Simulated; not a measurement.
# HfTa4F: what a guessed cell relaxes into, part 2 of 3

Where does this trial cell of HfTa4F go when cell and atoms are let free?

DFT PBE, scalar-relativistic, plane waves, PAW. The steps go on from the part before.

### Step 4. A loose first relaxation

Input file input.yaml:

```yaml
crystal:
  lattice:
    - [0.0, 3.54458473, 3.54458473]
    - [3.54458473, 0.0, 3.54458473]
    - [3.54458473, 3.54458473, 0.0]
  atoms:
    - { symbol: Hf, position: [0.0, 0.0, 0.0] }
    - { symbol: Ta, position: [0.37412463, 0.87762612, 0.37412463] }
    - { symbol: Ta, position: [0.37412463, 0.37412463, 0.87762612] }
    - { symbol: Ta, position: [0.87762612, 0.37412463, 0.37412463] }
    - { symbol: Ta, position: [0.37412463, 0.37412463, 0.37412463] }
    - { symbol: F, position: [0.75, 0.75, 0.75] }
basis:
  ecutwfc: 420
kpoints:
  mp_grid: { grid: [4, 4, 4] }
hamiltonian:
  xc: pbe
scf:
  occupations: { method: gaussian, width: 0.1 }
  lower_state_search: "off"
output:
  forces: true
  stress: true
  eigenvalues: true
relax:
  adjacent_minimum: "off"
  f_tol: 0.04
  max_steps: 70
  cell: { stress_tol: 0.4 }
```

On the command line:

```sh
> dft run input.yaml --threads 1 --pin off --max-ram 2560MiB --backend cpu --events-out ev --progress --plain --runs-dir out
```

The log of the run:

```text
Warning: RAYON_NUM_THREADS=1 ignored (pool sized by the plan → 1); use --threads N
Engine: dft, aarch64-unknown-linux-gnu
Pseudopotentials: kind: paw
Pseudopotential: Hf, paw, valence charge 26, recommended cutoff 420 eV (normal), Hf.paw
Pseudopotential: Ta, paw, valence charge 13, recommended cutoff 420 eV (normal), Ta.paw
Pseudopotential: F, paw, valence charge 7, recommended cutoff 420 eV (normal), F.paw
Functional definition: PBE
  parameter kappa = 0.804
  parameter beta = 0.06672455060314922
  exchange = pbe_x(kappa = kappa, mu = beta*pi^2/3)
  correlation = pbe_c(beta = beta)
Crystal: 6 atoms, lattice volume = 89.069 Å³
Basis set: ecut = 420 eV, 1807 PW (Γ), exchange–correlation on 72×72×72 points (8 copies of the dense FFT grid, shifted against one another)
Bands: 51, of which v1, the nominal top of the filled ones, is band 43 counted from 1 (42 counted from 0)
Symmetry: 24 space group operations
Space group: F-43m (ITA 216), of the structure as read, at distance tolerance 4.5e-5 Å
k-points: 8 of 64 (time reversal used)
Non-local potential: Hf, projectors of the file, l = 0: 3, l = 1: 2, l = 2: 2, l = 3: 3
Non-local potential: Ta, projectors of the file, l = 0: 3, l = 1: 2, l = 2: 2, l = 3: 1
Non-local potential: F, projectors of the file, l = 0: 2, l = 1: 2, l = 2: 1
PAW form: soft (Blöchl's): semilocal exchange-correlation on the pseudo side does not see the compensation charge
PAW one-centre angular grid: Hf, 590 points (default); XC on 64 Gauss nodes
PAW one-centre angular grid: Ta, 590 points (default); XC on 64 Gauss nodes
PAW one-centre angular grid: F, 110 points (default); XC on 64 Gauss nodes
Initial density: superposition of atomic densities (neutral atoms: chi_scale 0, normalization atom), corrected by the library's trained network
Initial wavefunctions: pseudopotential atomic-orbital guess
Functional: x = pbe(κ = 0.804, μ = 0.2195149727645171), c = pbe(β = 0.06672455060314922)
SCF iter   1: F=—  HF=-56247.823744 eV  |F-HF|=—  |Δ(HF+E_count)|=         —  Δρ=2.10e-2  dr2=4.03e-1  ethr=1.77e-3  ⟨swp⟩=6.0  Hψ=1627  notcnv=0
preconditioner: auto → Kerker (q_TF=auto, 2.707 Å⁻¹)  [metal: Δε(μ)=0.085 eV  Ē_g=8.460 eV  σ=0.100 eV  W_gap=0.42  n_scr=26 (ndim 8)  ℏωp=26.4 eV  f_vac=0.000  D(μ)=6.66/eV (n_scr^D=64)]
SCF iter   2: F=—  HF=-56247.776186 eV  |F-HF|=—  |Δ(HF+E_count)|=   4.76e-2  Δρ=8.67e-3  dr2=9.91e-2  ethr=4.75e-4  ⟨swp⟩=2.0  Hψ=585  notcnv=0  defer=5
SCF iter   3: F=—  HF=-56247.760151 eV  |F-HF|=—  |Δ(HF+E_count)|=   1.60e-2  Δρ=2.06e-3  dr2=9.18e-3  ethr=1.17e-4  ⟨swp⟩=2.0  Hψ=486  notcnv=0  defer=5
SCF iter   4: F=—  HF=-56247.758374 eV  |F-HF|=—  |Δ(HF+E_count)|=   1.78e-3  Δρ=1.10e-3  dr2=2.07e-3  ethr=1.08e-5  ⟨swp⟩=2.0  Hψ=747  notcnv=0  defer=12
SCF iter   5: F=—  HF=-56247.757292 eV  |F-HF|=—  |Δ(HF+E_count)|=   1.08e-3  Δρ=5.45e-4  dr2=3.48e-4  ethr=2.44e-6  ⟨swp⟩=2.0  Hψ=703  notcnv=0  defer=12
SCF iter   6: F=—  HF=-56247.757228 eV  |F-HF|=—  |Δ(HF+E_count)|=   6.34e-5  Δρ=1.25e-4  dr2=1.66e-5  ethr=4.09e-7  ⟨swp⟩=2.0  Hψ=564  notcnv=0  defer=12
SCF iter   7: F=—  HF=-56247.757214 eV  |F-HF|=—  |Δ(HF+E_count)|=   1.37e-5  Δρ=3.52e-5  dr2=8.07e-7  ethr=1.95e-8  ⟨swp⟩=2.0  Hψ=694  notcnv=0  defer=12
SCF iter   8: F=—  HF=-56247.757214 eV  |F-HF|=—  |Δ(HF+E_count)|=   1.02e-7  Δρ=8.37e-6  dr2=4.54e-8  ethr=1.18e-10  ⟨swp⟩=10.6  Hψ=1856  notcnv=0
SCF iter   9: F=-56247.757214 eV  HF=-56247.757214 eV  |F-HF|=9.24e-10  |Δ(HF+E_count)|=   1.78e-8  Δρ=2.02e-6  dr2=3.29e-9  ethr=5.34e-11  ⟨swp⟩=4.4  Hψ=1359  notcnv=0
SCF 1 converged in 9 iterations: F = -56247.757214 eV  dr2 = 3.29e-9
relax step   1: F+E_penalty+E_count = -56247.75721448 eV  Δ(F+E_penalty+E_count) = +0.000e0 eV  max|allowed force component| = 1.752e-1 eV/Å  Δτ_max = 0.0000 Å  P = +65.207 GPa  Ω = 89.069 Å³  (9 SCF iters, dr2 threshold 1.00e-7 eV, accepted)
Crystal: 6 atoms, lattice volume = 102.747 Å³
Basis set: ecut = 420 eV, 1989 PW (Γ), exchange–correlation on 72×72×72 points (8 copies of the dense FFT grid, shifted against one another)
Initial density: handed on by an earlier stage of this run
Initial wavefunctions: those handed on with the density
SCF iter   1: F=—  HF=-56252.534033 eV  |F-HF|=—  |Δ(HF+E_count)|=         —  Δρ=4.93e-2  dr2=4.28e0  ethr=3.10e-3  ⟨swp⟩=8.6  Hψ=1695  notcnv=0
preconditioner: auto → Kerker (q_TF=auto, 2.643 Å⁻¹)  [metal: Δε(μ)=0.063 eV  Ē_g=7.664 eV  σ=0.100 eV  W_gap=0.34  n_scr=26 (ndim 8)  ℏωp=24.0 eV  f_vac=0.000  D(μ)=7.60/eV (n_scr^D=64)]
SCF iter   2: F=—  HF=-56251.771524 eV  |F-HF|=—  |Δ(HF+E_count)|=   7.63e-1  Δρ=2.19e-2  dr2=5.79e-1  ethr=3.10e-3  ⟨swp⟩=2.8  Hψ=710  notcnv=0  defer=10
SCF iter   3: F=—  HF=-56251.647072 eV  |F-HF|=—  |Δ(HF+E_count)|=   1.24e-1  Δρ=1.16e-2  dr2=3.15e-1  ethr=6.82e-4  ⟨swp⟩=2.0  Hψ=608  notcnv=0  defer=16
SCF iter   4: F=—  HF=-56251.531343 eV  |F-HF|=—  |Δ(HF+E_count)|=   1.16e-1  Δρ=4.05e-3  dr2=1.34e-2  ethr=3.70e-4  ⟨swp⟩=2.0  Hψ=620  notcnv=0  defer=16
SCF iter   5: F=—  HF=-56251.532648 eV  |F-HF|=—  |Δ(HF+E_count)|=   1.30e-3  Δρ=1.10e-3  dr2=1.42e-3  ethr=1.57e-5  ⟨swp⟩=2.0  Hψ=628  notcnv=0  defer=18
SCF iter   6: F=—  HF=-56251.532888 eV  |F-HF|=—  |Δ(HF+E_count)|=   2.40e-4  Δρ=4.91e-4  dr2=2.31e-4  ethr=1.67e-6  ⟨swp⟩=3.0  Hψ=762  notcnv=0  defer=18
SCF iter   7: F=—  HF=-56251.532509 eV  |F-HF|=—  |Δ(HF+E_count)|=   3.79e-4  Δρ=1.82e-4  dr2=2.22e-5  ethr=2.72e-7  ⟨swp⟩=3.0  Hψ=748  notcnv=0  defer=18
SCF iter   8: F=—  HF=-56251.532536 eV  |F-HF|=—  |Δ(HF+E_count)|=   2.76e-5  Δρ=5.36e-5  dr2=2.22e-6  ethr=2.62e-8  ⟨swp⟩=2.0  Hψ=702  notcnv=0  defer=18
SCF iter   9: F=-56251.532536 eV  HF=-56251.532536 eV  |F-HF|=1.16e-7  |Δ(HF+E_count)|=   9.77e-8  Δρ=1.60e-5  dr2=2.19e-7  ethr=7.06e-10  ⟨swp⟩=11.6  Hψ=2045  notcnv=0
SCF 2 converged in 9 iterations: F = -56251.532536 eV  dr2 = 2.19e-7
relax step   2: F+E_penalty+E_count = -56251.53253601 eV  Δ(F+E_penalty+E_count) = -3.775e0 eV  max|allowed force component| = 3.190e-1 eV/Å  Δτ_max = 0.0003 Å  P = +27.116 GPa  Ω = 102.747 Å³  energy of the carried Pulay correction = -1.745e-2 eV  (9 SCF iters, dr2 threshold 6.00e-7 eV, accepted)
Crystal: 6 atoms, lattice volume = 115.513 Å³
Basis set: ecut = 420 eV, 2229 PW (Γ), exchange–correlation on 72×72×72 points (8 copies of the dense FFT grid, shifted against one another)
iter 1 solved again at ethr=3.08e-3 eV; its pass at ethr=3.10e-3 eV (dr2=2.62e0 eV) is discarded
SCF iter   1: F=—  HF=-56253.383623 eV  |F-HF|=—  |Δ(HF+E_count)|=         —  Δρ=3.66e-2  dr2=2.62e0  ethr=3.08e-3  ⟨swp⟩=1.0  Hψ=2181  notcnv=0
preconditioner: auto → Kerker (q_TF=auto, 2.592 Å⁻¹)  [metal: Δε(μ)=0.014 eV  Ē_g=7.373 eV  σ=0.100 eV  W_gap=0.08  n_scr=26 (ndim 8)  ℏωp=22.7 eV  f_vac=0.000  D(μ)=7.01/eV (n_scr^D=64)]
SCF iter   2: F=—  HF=-56252.921237 eV  |F-HF|=—  |Δ(HF+E_count)|=   4.62e-1  Δρ=1.73e-2  dr2=3.55e-1  ethr=3.08e-3  ⟨swp⟩=2.0  Hψ=648  notcnv=0
SCF iter   3: F=—  HF=-56252.844985 eV  |F-HF|=—  |Δ(HF+E_count)|=   7.63e-2  Δρ=8.49e-3  dr2=2.05e-1  ethr=4.18e-4  ⟨swp⟩=2.0  Hψ=670  notcnv=0  defer=3
SCF iter   4: F=—  HF=-56252.767674 eV  |F-HF|=—  |Δ(HF+E_count)|=   7.73e-2  Δρ=3.60e-3  dr2=1.27e-2  ethr=2.41e-4  ⟨swp⟩=2.0  Hψ=619  notcnv=0  defer=3
SCF iter   5: F=—  HF=-56252.768145 eV  |F-HF|=—  |Δ(HF+E_count)|=   4.71e-4  Δρ=1.26e-3  dr2=2.04e-3  ethr=1.50e-5  ⟨swp⟩=2.0  Hψ=673  notcnv=0  defer=13
SCF iter   6: F=—  HF=-56252.768112 eV  |F-HF|=—  |Δ(HF+E_count)|=   3.27e-5  Δρ=1.58e-4  dr2=2.33e-5  ethr=2.39e-6  ⟨swp⟩=2.0  Hψ=598  notcnv=0  defer=13
SCF iter   7: F=—  HF=-56252.768137 eV  |F-HF|=—  |Δ(HF+E_count)|=   2.51e-5  Δρ=8.99e-5  dr2=9.46e-6  ethr=2.74e-8  ⟨swp⟩=3.0  Hψ=777  notcnv=0  defer=13
SCF iter   8: F=—  HF=-56252.768133 eV  |F-HF|=—  |Δ(HF+E_count)|=   4.29e-6  Δρ=2.72e-5  dr2=6.39e-7  ethr=1.11e-8  ⟨swp⟩=2.0  Hψ=703  notcnv=0  defer=13
SCF iter   9: F=-56252.768133 eV  HF=-56252.768133 eV  |F-HF|=5.29e-8  |Δ(HF+E_count)|=   1.81e-7  Δρ=8.72e-6  dr2=8.48e-8  ethr=7.06e-10  ⟨swp⟩=11.1  Hψ=1832  notcnv=0
SCF 3 converged in 9 iterations: F = -56252.768133 eV  dr2 = 8.48e-8
relax step   3: F+E_penalty+E_count = -56252.76813260 eV  Δ(F+E_penalty+E_count) = -1.236e0 eV  max|allowed force component| = 2.426e-1 eV/Å  Δτ_max = 0.0109 Å  P = +5.211 GPa  Ω = 115.513 Å³  energy of the carried Pulay correction = -3.166e-2 eV  (9 SCF iters, dr2 threshold 6.00e-7 eV, accepted)
[... 14 lines left out ...]
relax step   4: F+E_penalty+E_count = -56252.83876584 eV  Δ(F+E_penalty+E_count) = -7.063e-2 eV  max|allowed force component| = 1.301e-1 eV/Å  Δτ_max = 0.0071 Å  P = +0.544 GPa  Ω = 119.163 Å³  energy of the carried Pulay correction = -3.540e-2 eV  (8 SCF iters, dr2 threshold 6.00e-7 eV, accepted)
[... 10 lines left out ...]
relax step   5: F+E_penalty+E_count = -56252.84158513 eV  Δ(F+E_penalty+E_count) = -2.819e-3 eV  max|allowed force component| = 5.885e-2 eV/Å  Δτ_max = 0.0036 Å  P = -0.098 GPa  Ω = 119.744 Å³  energy of the carried Pulay correction = -3.599e-2 eV  (6 SCF iters, dr2 threshold 6.00e-7 eV, accepted)
[... 10 lines left out ...]
relax step   6: F+E_penalty+E_count = -56252.84221236 eV  Δ(F+E_penalty+E_count) = -6.272e-4 eV  max|allowed force component| = 2.279e-4 eV/Å  Δτ_max = 0.0026 Å  P = -0.010 GPa  Ω = 119.716 Å³  energy of the carried Pulay correction = -3.596e-2 eV  (6 SCF iters, dr2 threshold 2.16e-7 eV, accepted)
[... 12 lines left out ...]
relax step   7: F+E_penalty+E_count = -56253.00515052 eV  Δ(F+E_penalty+E_count) = -1.629e-1 eV  max|allowed force component| = 1.266e-3 eV/Å  Δτ_max = 0.0000 Å  P = +1.651 GPa  Ω = 119.716 Å³  stress off target by 1.65e0 GPa  SCF on the basis re-selected at this cell (its energy is not comparable with the rows above)  (7 SCF iters)
[... 14 lines left out ...]
relax step   8: F+E_penalty+E_count = -56253.01151884 eV  Δ(F+E_penalty+E_count) = -6.368e-3 eV  max|allowed force component| = 8.560e-4 eV/Å  Δτ_max = 0.0012 Å  P = +0.103 GPa  Ω = 121.154 Å³  energy of the carried Pulay correction = -1.444e-3 eV  (7 SCF iters, dr2 threshold 6.00e-7 eV, accepted)
iter 1 solved again at ethr=4.65e-8 eV; its pass at ethr=3.10e-3 eV (dr2=3.95e-5 eV) is discarded
SCF iter   1: F=—  HF=-56253.012914 eV  |F-HF|=—  |Δ(HF+E_count)|=         —  Δρ=2.21e-4  dr2=2.12e-6  ethr=4.65e-8  ⟨swp⟩=4.0  Hψ=2749  notcnv=0
preconditioner: auto → Resta (q_TF=auto, 2.572 Å⁻¹)  ε∞=9.3  [insulator: Δε(μ)=0.108 eV  Ē_g=7.859 eV  σ=0.100 eV  W_gap=0.54  n_scr=26 (ndim 8)  ℏωp=22.6 eV  f_vac=0.000  D(μ)=3.05/eV (n_scr^D=14)  ε∞_Penn≈9.3]
SCF iter   2: F=—  HF=-56253.013140 eV  |F-HF|=—  |Δ(HF+E_count)|=   2.26e-4  Δρ=1.11e-4  dr2=4.78e-7  ethr=2.49e-9  ⟨swp⟩=2.0  Hψ=526  notcnv=0
SCF iter   3: F=—  HF=-56253.013216 eV  |F-HF|=—  |Δ(HF+E_count)|=   7.62e-5  Δρ=2.23e-5  dr2=5.00e-8  ethr=5.62e-10  ⟨swp⟩=2.0  Hψ=587  notcnv=0
SCF iter   4: F=—  HF=-56253.013219 eV  |F-HF|=—  |Δ(HF+E_count)|=   2.91e-6  Δρ=4.73e-6  dr2=5.69e-9  ethr=5.88e-11  ⟨swp⟩=2.2  Hψ=710  notcnv=0
iter 5 did not close the SCF: its close was put off for the readings that it lacked (scf_convergence_deferred on its scf_iter line)
SCF iter   5: F=-56253.013219 eV  HF=-56253.013219 eV  |F-HF|=1.46e-10  |Δ(HF+E_count)|=   1.09e-7  Δρ=7.40e-7  dr2=7.12e-10  ethr=6.70e-12  ⟨swp⟩=2.0  Hψ=673  notcnv=0
SCF iter   6: F=-56253.013219 eV  HF=-56253.013219 eV  |F-HF|=0.00e0  |Δ(HF+E_count)|=  2.18e-10  Δρ=1.62e-7  dr2=5.82e-11  ethr=1.00e-12  ⟨swp⟩=2.8  Hψ=1366  notcnv=0
SCF 9 converged in 6 iterations: F = -56253.013219 eV  dr2 = 5.82e-11
relax step   9: F+E_penalty+E_count = -56253.01321924 eV  Δ(F+E_penalty+E_count) = -1.700e-3 eV  max|allowed force component| = 8.991e-4 eV/Å  Δτ_max = 0.0000 Å  P = +0.106 GPa  Ω = 121.154 Å³  stress off target by 1.06e-1 GPa  SCF on the basis re-selected at this cell (its energy is not comparable with the rows above)  (6 SCF iters)
basis re-selected at this cell: Δ(F+E_penalty+E_count) = -1.700e-3 eV, ΔP = +0.004 GPa vs the last step (what re-selecting the basis moved, of the pressure what is left beyond the Pulay correction that the steps carried, after the strain that the cell walked since its last selection, with what the two solves' SCF thresholds leave and, on support functions, any second-order correction that the steps lacked; it is no measure of the basis error at this ecutwfc). This SCF's stress stands 1.06e-1 GPa from its target on what of the cell is left free (relax.cell.stress_tol is 4.00e-1 GPa) and its largest allowed force component is 8.99e-4 eV/Å (relax.f_tol is 4.00e-2 eV/Å): within both
SCF converged after 6 iterations
Free energy (F): -56253.013219 eV
Harris-Foulkes:  -56253.013219 eV  (|F-HF|=0.00e0)
Internal energy: -56252.997954 eV  (E = F + TS)
E sigma→0 (E₀):  -56253.005587 eV
Entropy (-TS):   -0.015265 eV (-2.544 meV/atom)
Fermi energy:    14.854790 eV
--- Per-component energies (eV) ---
  E_band       = -696.301323
  E_kinetic    = 2082.590615
  E_local      = -9443.090094  (includes V_loc(G=0)·N_el)
  E_nonlocal   = -1108.059460
  E_hartree    = 4019.412347
  E_xc         = -1247.310288
  E_vxc        = -1176.123466  (∫ρ·V_xc dr)
  E_paw        = -40712.260452  (= ΣΔE_a)
  E_vpaw       = 909.553461  (= ΣTr[D̂ρ^β])
  E_aug_tail   = 0.002647  (compensation charges beyond the density's cutoff)
  E_ewald      = -9844.283267
  E_smearing   = -0.015265  (= −TS)
  E_closure    = 0.000000  (closes the sum)
  Σ components = -56253.013219   (vs F -56253.013219, Δ=0.00e0)
--- Forces (eV/Å), atoms counted from 1 ---
  atom   1  Hf    -0.00000000     0.00000000     0.00000000
  atom   2  Ta     0.00089913    -0.00089913     0.00089913
  atom   3  Ta     0.00089913     0.00089913    -0.00089913
  atom   4  Ta    -0.00089913     0.00089913     0.00089913
  atom   5  Ta    -0.00089913    -0.00089913    -0.00089913
  atom   6  F     -0.00000000    -0.00000000    -0.00000000
  max |Σ_I F_I| component: 1.16e-16 eV/Å
--- Stress (GPa, compression-positive) ---
        0.106438      -0.000000       0.000000
        0.000000       0.106438      -0.000000
        0.000000      -0.000000       0.106438
  P = ⅓ Tr σ = 0.1064 GPa (1.064 kbar)
--- Band table (eV; the first three rows and the last of 8) ---
  k-point 0: bands = ["-52.7223", "-52.5709", "-52.5709", "-52.5709", "-47.5102", "-20.2070", "-19.6288", "-19.6288", "-19.6288", "-19.4447", "-19.4447", "-18.8680", "-18.8680", "-18.8680", "-18.5104", "-18.5104", "-18.5104", "-16.0987", "-16.0987", "-16.0987", "-7.5017", "2.5012", "2.5148", "2.5148", "2.5148", "2.5254", "2.5254", "2.5254", "7.8283", "10.3689", "10.3689", "10.3689", "10.4777", "11.4838", "11.4838", "11.4838", "13.3017", "13.3017", "13.4340", "13.4340", "13.4340", "15.5255", "15.5255", "15.8230", "15.8230", "15.8230", "17.9495", "18.2021", "18.2021", "18.2021", "18.3440"]
  k-point 1: bands = ["-52.7079", "-52.5855", "-52.5708", "-52.5708", "-47.5102", "-20.0806", "-19.5771", "-19.5771", "-19.5753", "-19.4023", "-19.4023", "-18.9501", "-18.9501", "-18.8679", "-18.7231", "-18.5342", "-18.5342", "-16.1021", "-16.0977", "-16.0977", "-7.4996", "2.5012", "2.5146", "2.5146", "2.5148", "2.5256", "2.5257", "2.5257", "8.3287", "10.2949", "10.4255", "10.4255", "11.0438", "11.8332", "11.8332", "11.8912", "12.9558", "13.3680", "13.3680", "13.7208", "13.7208", "15.0977", "15.3486", "15.3486", "15.7144", "15.7144", "16.4601", "17.7086", "17.7086", "17.9816", "18.0789"]
  k-point 2: bands = ["-52.6888", "-52.6048", "-52.5708", "-52.5708", "-47.5102", "-19.9526", "-19.5435", "-19.5435", "-19.3893", "-19.2650", "-19.2650", "-19.1144", "-19.1144", "-19.0697", "-18.8678", "-18.5524", "-18.5524", "-16.1053", "-16.0968", "-16.0968", "-7.4975", "2.5012", "2.5144", "2.5144", "2.5147", "2.5258", "2.5259", "2.5259", "8.9485", "10.4320", "10.4832", "10.4832", "11.4224", "12.1937", "12.1937", "12.3934", "12.9396", "13.4579", "13.4579", "14.2071", "14.3292", "14.3292", "14.5829", "15.0601", "15.0601", "15.4812", "15.4812", "17.2592", "17.2592", "17.9031", "17.9635"]
  k-point 7: bands = ["-52.6679", "-52.6260", "-52.5708", "-52.5708", "-47.5103", "-19.7102", "-19.5772", "-19.4768", "-19.4398", "-19.3022", "-19.2696", "-19.1395", "-19.1216", "-18.9818", "-18.9632", "-18.6452", "-18.6408", "-16.1031", "-16.0984", "-16.0976", "-7.4963", "2.5011", "2.5141", "2.5143", "2.5147", "2.5259", "2.5261", "2.5262", "9.8928", "10.1382", "10.1667", "11.2440", "11.5857", "11.7447", "12.7775", "13.1406", "13.1411", "13.3667", "13.4339", "13.6076", "13.9007", "14.0463", "14.9730", "14.9850", "15.1758", "15.3801", "15.8474", "15.9004", "16.2052", "16.7702", "16.9370"]
--- Relaxed structure (7 steps of the walk, 7 accepted, 2 SCFs on fresh bases) ---
  F+E_penalty+E_count = -56253.01321924 eV   max|allowed force component| = 8.991e-4 eV/Å   (the final SCF, on the basis selected at the relaxed cell)
  cell:  # Å, volume = 121.1537 Å³
    - [4.726384790803591e-34, 3.927373883830641, 3.927373883830641]
    - [3.927373883830641, 1.7661175902683885e-33, 3.927373883830641]
    - [3.927373883830641, 3.927373883830641, -2.287091125994202e-33]
  atoms:
    - { symbol: Hf, position: [-1.6019334696946695e-17, -1.61302146215256e-17, -1.6364719289600565e-17] }
    - { symbol: Ta, position: [0.37208843007654196, 0.8837347097703738, 0.3720884300765419] }
    - { symbol: Ta, position: [0.37208843007654196, 0.37208843007654196, 0.8837347097703738] }
    - { symbol: Ta, position: [0.8837347097703738, 0.37208843007654196, 0.3720884300765419] }
    - { symbol: Ta, position: [0.37208843007654196, 0.37208843007654196, 0.37208843007654196] }
    - { symbol: F, position: [0.7499999999999999, 0.7499999999999999, 0.7499999999999999] }
```

Wall time 45 s (1 thread of Arm Neoverse V1, shared host); peak memory 0.39 GiB.

The steps of the relaxation:

```
step  E - E(step 1) (eV/cell)  largest force component (eV/Å)  pressure (GPa)  volume (Å³)
   1                   0.0000                          0.1752           65.21        89.07
   2                  -3.7753                          0.3190           27.12       102.75
   3                  -5.0109                          0.2426            5.21       115.51
   4                  -5.0816                          0.1301            0.54       119.16
   5                  -5.0844                          0.0588           -0.10       119.74
   6                  -5.0850                          0.0002           -0.01       119.72
   7                  -5.2479                          0.0013            1.65       119.72
   8                  -5.2543                          0.0009            0.10       121.15
   9                  -5.2560                          0.0009            0.11       121.15
```

Step 1 is the start. Steps 7, 9 each repeat the geometry before them on a plane-wave basis chosen anew, so the energy can jump there without any move.

Lengths and angles in the start's conventional setting:

|  | before | after | change |
| --- | --- | --- | --- |
| a (Å) | 7.089 | 7.855 | +10.8 % |
| b (Å) | 7.089 | 7.855 | +10.8 % |
| c (Å) | 7.089 | 7.855 | +10.8 % |
| volume (Å³/atom) | 14.84 | 20.19 | +36.0 % |
| shortest distance (Å) | 2.489 | 2.712 | +9.0 % |
| space group (0.01 Å) | F-43m | F-43m | same |

The run keeps the 24 symmetry operations of the start, so it could not have lowered the symmetry.

### Step 5. Spin check on a coarse mesh

Input file input.yaml:

```yaml
crystal:
  lattice:
    - [0.0, 3.9273738838, 3.9273738838]
    - [3.9273738838, 0.0, 3.9273738838]
    - [3.9273738838, 3.9273738838, 0.0]
  atoms:
    - { symbol: Hf, position: [0.0, 0.0, 0.0] }
    - { symbol: Ta, position: [0.1162652902, 0.6279115699, 0.6279115699], spin: 1.0 }
    - { symbol: Ta, position: [0.6279115699, 0.6279115699, 0.6279115699], spin: 1.0 }
    - { symbol: Ta, position: [0.6279115699, 0.6279115699, 0.1162652902], spin: 1.0 }
    - { symbol: Ta, position: [0.6279115699, 0.1162652902, 0.6279115699], spin: 1.0 }
    - { symbol: F, position: [0.25, 0.25, 0.25] }
basis:
  ecutwfc: 420
kpoints:
  mp_grid: { grid: [4, 4, 4] }
hamiltonian:
  xc: pbe
scf:
  occupations: { method: gaussian, width: 0.1 }
  lower_state_search: "off"
output:
  forces: true
  stress: true
  eigenvalues: true
  populations: true
magnetization:
  spin_polarized: true
```

On the command line:

```sh
> dft run input.yaml --threads 1 --pin off --max-ram 2560MiB --backend cpu --events-out ev --progress --plain --runs-dir out
```

The log of the run, cut to the lines that bear on the results:

```text
[...]
SCF converged after 17 iterations
Magnetization: -0.0000 μB (42.5000 up, 42.5000 down)
Absolute magnetization: 0.0000 μB (∫|ρ↑−ρ↓|, with the PAW one-centre terms)
Spin contamination: 0.0000 ħ² per cell (⟨S²⟩ above its minimum at these occupations)
[...]
        0.000000       0.106411      -0.000000
        0.000000      -0.000000       0.106411
  P = ⅓ Tr σ = 0.1064 GPa (1.064 kbar)
--- Band table (eV; the first three rows and the last of 16) ---
[...]
--- Löwdin populations: 6 sites ---
  site symbol       q [e]    m [muB]
     0     Hf     25.4979     0.0000
     1     Ta     12.9004    -0.0000
     2     Ta     12.9004    -0.0000
     3     Ta     12.9004    -0.0000
     4     Ta     12.9004    -0.0000
     5      F      7.5164    -0.0000
  spilling = 0.004519 (of n_electrons = 85.000000)
```

Run time: 22 s. Hardware: 1 thread of Arm Neoverse V1, shared host; peak memory 0.42 GiB.

Per atom:

| atom | Löwdin electrons |
| --- | --- |
| Hf1 | 25.50 |
| Ta2 | 12.90 |
| Ta3 | 12.90 |
| Ta4 | 12.90 |
| Ta5 | 12.90 |
| F6 | 7.52 |

The Löwdin counts miss 0.38 of the 85 electrons, which the atomic orbitals do not span, so they are no charges.

The same cell is solved with trial moments on Ta. The largest site moment that stays is 0.00 μB and the cell's total 0.00 μB. The workflow keeps spin only above 0.25 μB on a site, so the next run goes without spin.

[end of part 2 of 3]
